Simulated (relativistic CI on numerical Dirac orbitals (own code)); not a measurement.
# Cf XCVI (Cf⁹⁵⁺): levels and lines

The task is the spectrum of Cf⁹⁵⁺: levels, purity of their labels, lifetimes and lines; further runs change one setting each.

The numbers are computed with relativistic CI on numerical Dirac orbitals (own code) version 2 (Dirac-Coulomb-Breit CI, KLI orbitals optimised for each configuration, model QED (radiative potential, 1s self-energy scaled to tabulated hydrogen-like ionisation energies)), except any that are marked as measured or tabulated.

**1. The atom as given**

| Quantity | Value |
| --- | --- |
| ion | Cf⁹⁵⁺ (Cf XCVI) |
| nuclear charge | 98 |
| electrons | 3 |
| isotope | A = 251 |
| first configuration typed | [He] 2s |

The outer shells:

first configuration typed
```
[He] core
2s [↑ ]
```

**2. The main run**

Input settings:

```ini
atom Cf  Z=98  charge=95  electrons=3
nucleus A=251  rms_radius_fm=5.8435
hamiltonian dirac-coulomb  breit=on  qed=on  c_scale=1
orbitals kli  potential=per-configuration
slater_scale 1
correlation none
mixing on
configurations
  [He] 2s
  [He] 2p
  [He] 3s
  [He] 3p
  [He] 3d
  [He] 4s
  [He] 4p
  [He] 4d
  [He] 4f
  [He] 5s
  [He] 5p
  [He] 5d
  [He] 5f
  [He] 5g
end
```

From the run's result record (rounded, not every field):

```text
status: converged
levels [i, E_cm, J2, conf, term, w_term, jj, w_jj, g, tau_s, A_per_gI_MHz, B_per_Q_MHz]:
  - [0, 0, 1, "2s", "2S", 1, "2s", 1, 1.902, "-", 1.11e+08, "-"]
  - [1, 2539242.3, 1, "2p", "2P*", 1, "2p1/2", 1, 0.5653, 5.267e-11, 3.911e+07, "-"]
  - [2, 48747747, 3, "2p", "2P*", 1, "2p3/2", 1, 1.266, 5.549e-15, 2.217e+06, 4.703e+06]
  - [3, 1.7821309e+08, 1, "3s", "2S", 1, "3s", 1, 1.959, 7.19e-16, 3.302e+07, "-"]
  - [4, 1.7885324e+08, 1, "3p", "2P*", 1, "3p1/2", 1, 0.623, 3.422e-16, 1.244e+07, "-"]
  - [5, 1.9267806e+08, 3, "3p", "2P*", 1, "3p3/2", 1, 1.303, 7.511e-16, 7.134e+05, 1.58e+06]
  - [6, 1.927546e+08, 3, "3d", "2D", 1, "3d3/2", 1, 0.7692, 1.519e-16, 4.125e+05, 3.149e+05]
  - [7, 1.9610974e+08, 5, "3d", "2D", 1, "3d5/2", 1, 1.172, 1.83e-16, 1.522e+05, 3.259e+05]
  - [8, 2.3821403e+08, 1, "4s", "2S", 1, "4s", 1, 1.979, 1.117e-15, 1.364e+07, "-"]
  - [9, 2.3846388e+08, 1, "4p", "2P*", 1, "4p1/2", 1, 0.6425, 6.027e-16, 5.248e+06, "-"]
  - [10, 2.4421504e+08, 3, "4p", "2P*", 1, "4p3/2", 1, 1.317, 1.163e-15, 3.068e+05, 6.893e+05]
  - [11, 2.4424964e+08, 3, "4d", "2D", 1, "4d3/2", 1, 0.7825, 3.441e-16, 1.784e+05, 1.437e+05]
  - [12, 2.4567788e+08, 5, "4f", "2F*", 1, "4f5/2", 1, 0.8407, 7.757e-16, 4.678e+04, 5.105e+04]
  - [13, 2.4567991e+08, 5, "4d", "2D", 1, "4d5/2", 1, 1.184, 4.212e-16, 6.598e+04, 1.437e+05]
  - [14, 2.4635209e+08, 7, "4f", "2F*", 1, "4f7/2", 1, 1.127, 8.25e-16, 2.474e+04, 5.443e+04]
  - [15, 2.6507269e+08, 1, "5s", "2S", 1, "5s", 1, 1.987, 1.843e-15, 6.868e+06, "-"]
  - [16, 2.6519494e+08, 1, "5p", "2P*", 1, "5p1/2", 1, 0.6512, 1.052e-15, 2.673e+06, "-"]
  - [17, 2.6809789e+08, 3, "5p", "2P*", 1, "5p3/2", 1, 1.323, 1.907e-15, 1.577e+05, 3.568e+05]
  - [18, 2.6811604e+08, 3, "5d", "2D", 1, "5d3/2", 1, 0.7887, 6.579e-16, 9.209e+04, 7.599e+04]
  - [19, 2.6884827e+08, 5, "5f", "2F*", 1, "5f5/2", 1, 0.8465, 1.471e-15, 2.423e+04, 2.692e+04]
  - [20, 2.6884919e+08, 5, "5d", "2D", 1, "5d5/2", 1, 1.19, 8.071e-16, 3.413e+04, 7.491e+04]
  - [21, 2.6919481e+08, 7, "5g", "2G", 1, "5g7/2", 1, 0.8786, 2.629e-15, 9950, 1.324e+04]
  - [22, 2.691955e+08, 7, "5f", "2F*", 1, "5f7/2", 1, 1.133, 1.571e-15, 1.283e+04, 2.846e+04]
  - [23, 2.6939838e+08, 9, "5g", "2G", 1, "5g9/2", 1, 1.101, 2.702e-15, 6192, 1.389e+04]
lines, the strongest and those to the lowest levels [upper, lower, type, S_au, A_per_s, branching]:
  - [4, 0, "E1", 0.000501, 2.904e+15, 0.9938]
  - [5, 0, "E1", 0.0003535, 1.281e+15, 0.962]
  - [6, 1, "E1", 0.001606, 5.6e+15, 0.8507]
  - [6, 2, "E1", 0.0005849, 8.848e+14, 0.1344]
  - [7, 2, "E1", 0.004977, 5.378e+15, 0.9844]
  - [11, 1, "E1", 0.0002916, 2.086e+15, 0.7179]
  - [12, 1, "E2", 2.155e-06, 3.418e+13, 0.02651]
  - [12, 6, "E1", 0.02316, 1.159e+15, 0.8993]
  - [13, 2, "E1", 0.0006825, 1.76e+15, 0.7415]
  - [13, 5, "E1", 0.01167, 5.865e+14, 0.247]
  - [14, 2, "E2", 1.019e-05, 4.297e+13, 0.03545]
  - [14, 7, "E1", 0.03622, 1.163e+15, 0.9598]
  - [18, 1, "E1", 0.0001046, 9.928e+14, 0.6532]
  - [19, 1, "E2", 9.685e-07, 2.421e+13, 0.03562]
  - [20, 2, "E1", 0.0002238, 8.059e+14, 0.6505]
  - [22, 2, "E2", 3.986e-06, 2.905e+13, 0.04563]
  - [22, 7, "E1", 0.003913, 3.869e+14, 0.6077]
  - [23, 14, "E1", 0.1454, 3.606e+14, 0.9743]
n_levels_all: 24
total_energy [Ha]: -12573.824064
configurations [conf, odd, states, E_av_cm, breit_Ha, qed_Ha, corr_Ha]:
  - ["2s", 0, 2, 1862.65, 16.67, 26.6, "-"]
  - ["2p", 1, 6, 3.33464e+07, 16.92, 24.78, "-"]
  - ["3s", 0, 2, 1.78212e+08, 15.5, 24.93, "-"]
  - ["3p", 1, 6, 1.88069e+08, 15.57, 24.4, "-"]
  - ["3d", 0, 10, 1.94768e+08, 15.09, 24.28, "-"]
  - ["4s", 0, 2, 2.38213e+08, 15.25, 24.53, "-"]
  - ["4p", 1, 6, 2.42297e+08, 15.27, 24.32, "-"]
  - ["4d", 0, 10, 2.45108e+08, 15.08, 24.27, "-"]
  - ["4f", 1, 14, 2.46063e+08, 15.08, 24.26, "-"]
  - ["5s", 0, 2, 2.65072e+08, 15.16, 24.39, "-"]
  - ["5p", 1, 6, 2.6713e+08, 15.17, 24.29, "-"]
  - ["5d", 0, 10, 2.68556e+08, 15.08, 24.26, "-"]
  - ["5f", 1, 14, 2.69047e+08, 15.08, 24.26, "-"]
  - ["5g", 0, 18, 2.69308e+08, 15.08, 24.26, "-"]
radial 2s [Ha, bohr]: {"<r^1>(2s)": 0.049231, "<r^2>(2s)": 0.0029352, "<r^4>(2s)": 1.5321e-05}
radial 2p [Ha, bohr]: {"<r^-3>(2p)": 50124.0, "<r^1>(2p)": 0.045908, "<r^2>(2p)": 0.0026129, "<r^4>(2p)": 1.3825e-05, "zeta(2p)": 140.38}
ionisation_energy [eV]: 38441.3
```

Run time: 0.6 s. Hardware: 1 thread, shared host.

The lowest levels, by name:

```
    level  energy (keV)  LS purity (%)  jj purity (%)  radiative lifetime (s)
 2s 2S1/2         0.000            100            100                       -
2p 2P°1/2         0.315            100            100                 5.3e-11
2p 2P°3/2         6.044            100            100                 5.5e-15
 3s 2S1/2        22.096            100            100                 7.2e-16
3p 2P°1/2        22.175            100            100                 3.4e-16
3p 2P°3/2        23.889            100            100                 7.5e-16
 3d 2D3/2        23.899            100            100                 1.5e-16
 3d 2D5/2        24.315            100            100                 1.8e-16
 4s 2S1/2        29.535            100            100                 1.1e-15
4p 2P°1/2        29.566            100            100                   6e-16
4p 2P°3/2        30.279            100            100                 1.2e-15
 4d 2D3/2        30.283            100            100                 3.4e-16
4f 2F°5/2        30.460            100            100                 7.8e-16
 4d 2D5/2        30.460            100            100                 4.2e-16
```

Where the configurations lie:

```
configuration  levels among the lowest 24  parity  lowest (keV)  highest (keV)
           2s                           1    even         0.000          0.000
           2p                           2     odd         0.315          6.044
           3s                           1    even        22.096         22.096
           3p                           2     odd        22.175         23.889
           3d                           2    even        23.899         24.315
           4s                           1    even        29.535         29.535
           4p                           2     odd        29.566         30.279
           4d                           2    even        30.283         30.460
           4f                           2     odd        30.460         30.544
```

The strongest allowed lines, ranked by gA:

```
    upper      lower  wavelength (nm)   A (1/s)
 3d 2D5/2  2p 2P°3/2          0.06786  5.38e+15
 3d 2D3/2  2p 2P°1/2          0.05257   5.6e+15
 4d 2D5/2  2p 2P°3/2          0.05078  1.76e+15
4f 2F°7/2   3d 2D5/2           0.1990  1.16e+15
 4d 2D3/2  2p 2P°1/2          0.04137  2.09e+15
4f 2F°5/2   3d 2D3/2           0.1890  1.16e+15
3p 2P°1/2   2s 2S1/2          0.05591   2.9e+15
3p 2P°3/2   2s 2S1/2          0.05190  1.28e+15
 5d 2D5/2  2p 2P°3/2          0.04543  8.06e+14
 5d 2D3/2  2p 2P°1/2          0.03765  9.93e+14
```

**3. Without configuration mixing**

Changes to the settings of step 2:

```diff
@@ -6,3 +6,3 @@
 correlation none
-mixing on
+mixing off
 configurations
```

From the record:

```text
status: converged
levels [i, E_cm, J2, conf, term, w_term, w_jj]:
  - [0, 0, 1, "2s", "2S", 1, 1]
  - [1, 2541368.5, 1, "2p", "2P*", 1, 1]
  - [2, 48746111, 3, "2p", "2P*", 1, 1]
  - [3, 1.7821052e+08, 1, "3s", "2S", 1, 1]
  - [4, 1.7885017e+08, 1, "3p", "2P*", 1, 1]
  - [5, 1.9267609e+08, 3, "3p", "2P*", 1, 1]
  - [6, 1.9275274e+08, 3, "3d", "2D", 1, 1]
  - [7, 1.9610788e+08, 5, "3d", "2D", 1, 1]
  - [8, 2.3821153e+08, 1, "4s", "2S", 1, 1]
  - [9, 2.3846051e+08, 1, "4p", "2P*", 1, 1]
  - [10, 2.4421311e+08, 3, "4p", "2P*", 1, 1]
  - [11, 2.4424778e+08, 3, "4d", "2D", 1, 1]
  - [12, 2.4567602e+08, 5, "4f", "2F*", 1, 1]
  - [13, 2.4567804e+08, 5, "4d", "2D", 1, 1]
  - [14, 2.4635022e+08, 7, "4f", "2F*", 1, 1]
  - [15, 2.6507031e+08, 1, "5s", "2S", 1, 1]
  - "... 8 more rows left out ..."
n_levels_all: 24
total_energy [Ha]: -12573.815577
configurations [conf, odd, states, E_av_cm, breit_Ha, qed_Ha, corr_Ha]:
  - ["2s", 0, 2, 0, 16.67, 26.6, "-"]
  - ["2p", 1, 6, 3.33445e+07, 16.92, 24.78, "-"]
  - ["3s", 0, 2, 1.78211e+08, 15.5, 24.93, "-"]
  - ["3p", 1, 6, 1.88067e+08, 15.57, 24.4, "-"]
  - ["3d", 0, 10, 1.94766e+08, 15.09, 24.28, "-"]
  - ["4s", 0, 2, 2.38212e+08, 15.25, 24.53, "-"]
  - ["4p", 1, 6, 2.42296e+08, 15.27, 24.32, "-"]
  - ["4d", 0, 10, 2.45106e+08, 15.08, 24.27, "-"]
  - ["4f", 1, 14, 2.46061e+08, 15.08, 24.26, "-"]
  - ["5s", 0, 2, 2.6507e+08, 15.16, 24.39, "-"]
  - ["5p", 1, 6, 2.67128e+08, 15.17, 24.29, "-"]
  - ["5d", 0, 10, 2.68554e+08, 15.08, 24.26, "-"]
  - ["5f", 1, 14, 2.69045e+08, 15.08, 24.26, "-"]
  - ["5g", 0, 18, 2.69306e+08, 15.08, 24.26, "-"]
```

Run time: 0.54 s. Hardware: 1 thread, shared host.

How the levels moved (keV, from the main run's lowest level):

```
    level  main run   shift
2p 2P°1/2     0.315  +0.000
2p 2P°3/2     6.044  -0.000
 3s 2S1/2    22.096  -0.000
3p 2P°1/2    22.175  -0.000
3p 2P°3/2    23.889  -0.000
 3d 2D3/2    23.899  -0.000
 3d 2D5/2    24.315  -0.000
 4s 2S1/2    29.535  -0.000
4p 2P°1/2    29.566  -0.000
4p 2P°3/2    30.279  -0.000
 4d 2D3/2    30.283  -0.000
4f 2F°5/2    30.460  -0.000
```

**4. Without QED terms**

Changes to the settings of step 3:

```diff
@@ -2,3 +2,3 @@
 nucleus A=251  rms_radius_fm=5.8435
-hamiltonian dirac-coulomb  breit=on  qed=on  c_scale=1
+hamiltonian dirac-coulomb  breit=on  qed=off  c_scale=1
 orbitals kli  potential=per-configuration
@@ -6,3 +6,3 @@
 correlation none
-mixing off
+mixing on
 configurations
```

From the record:

```text
status: converged
levels [i, E_cm, J2, conf, term, w_term, w_jj]:
  - [0, 0, 1, "2s", "2S", 1, 1]
  - [1, 2930117.3, 1, "2p", "2P*", 1, 1]
  - [2, 49148189, 3, "2p", "2P*", 1, 1]
  - [3, 1.7857741e+08, 1, "3s", "2S", 1, 1]
  - [4, 1.7933427e+08, 1, "3p", "2P*", 1, 1]
  - [5, 1.9315775e+08, 3, "3p", "2P*", 1, 1]
  - [6, 1.9326549e+08, 3, "3d", "2D", 1, 1]
  - [7, 1.9661433e+08, 5, "3d", "2D", 1, 1]
  - [8, 2.3866562e+08, 1, "4s", "2S", 1, 1]
  - [9, 2.3896339e+08, 1, "4p", "2P*", 1, 1]
  - [10, 2.4471354e+08, 3, "4p", "2P*", 1, 1]
  - [11, 2.4476067e+08, 3, "4d", "2D", 1, 1]
  - "... 12 more rows left out ..."
n_levels_all: 24
total_energy [Ha]: -12600.413266
configurations [conf, odd, states, E_av_cm, breit_Ha, qed_Ha, corr_Ha]:
  - ["2s", 0, 2, 340.634, 16.67, 26.6, "-"]
  - ["2p", 1, 6, 3.37433e+07, 16.92, 24.78, "-"]
  - ["3s", 0, 2, 1.78577e+08, 15.5, 24.93, "-"]
  - ["3p", 1, 6, 1.8855e+08, 15.57, 24.4, "-"]
  - ["3d", 0, 10, 1.95275e+08, 15.09, 24.28, "-"]
  - ["4s", 0, 2, 2.38666e+08, 15.25, 24.53, "-"]
  - ["4p", 1, 6, 2.42796e+08, 15.27, 24.32, "-"]
  - ["4d", 0, 10, 2.45617e+08, 15.08, 24.27, "-"]
  - ["4f", 1, 14, 2.46575e+08, 15.08, 24.26, "-"]
  - ["5s", 0, 2, 2.65554e+08, 15.16, 24.39, "-"]
  - ["5p", 1, 6, 2.67635e+08, 15.17, 24.29, "-"]
  - ["5d", 0, 10, 2.69067e+08, 15.08, 24.26, "-"]
  - ["5f", 1, 14, 2.69559e+08, 15.08, 24.26, "-"]
  - ["5g", 0, 18, 2.6982e+08, 15.08, 24.26, "-"]
ionisation_energy [eV]: 38505.0
```

Wall time 0.18 s (1 thread, shared host).

Shifts of the excitation energies against the main run, counted from its lowest level (keV):

```
    level  main run   shift
2p 2P°1/2     0.315  +0.048
2p 2P°3/2     6.044  +0.050
 3s 2S1/2    22.096  +0.045
3p 2P°1/2    22.175  +0.060
3p 2P°3/2    23.889  +0.059
 3d 2D3/2    23.899  +0.063
 3d 2D5/2    24.315  +0.063
 4s 2S1/2    29.535  +0.056
4p 2P°1/2    29.566  +0.062
4p 2P°3/2    30.279  +0.062
 4d 2D3/2    30.283  +0.063
4f 2F°5/2    30.460  +0.064
```

**5. The runs side by side**

| run | time | mean size of shift, levels followed (cm⁻¹) | lowest level | ionisation energy (eV) |
| --- | --- | --- | --- | --- |
| main run | 0.6 s | 0 | 2s 2S1/2 | 38441 |
| without configuration mixing | 0.54 s | 2219 | 2s 2S1/2 | - |
| without QED terms | 0.18 s | 467103 | 2s 2S1/2 | 38505 |

The tabulated theoretical ionisation energy (NIST) is 38443.5 eV.

**6. What came out**

```
                                       quantity                       value
                                   lowest level                    2s 2S1/2
                               first excitation        2p 2P°1/2, 314.83 eV
               lowest level of the other parity        2p 2P°1/2, 314.83 eV
                            levels in the model                          24
  fastest E1 line (by rate) to the lowest level  0.05591 nm, from 3p 2P°1/2
                              ionisation energy                    38441 eV
ionisation energy, tabulated theoretical (NIST)                  38443.5 eV
```

**Reading.** 2s 2S1/2 comes out lowest; its LS label holds 100 % and its jj label 100 %; over the low levels the means are 100 and 100 %, so both schemes do about equally well. The ionisation energy from the two ground configurations alone is 0.0056 % below the tabulated theoretical value. The largest mover is «without QED terms» (467103 cm⁻¹ on average). Lifetimes count radiative decay inside the model alone.
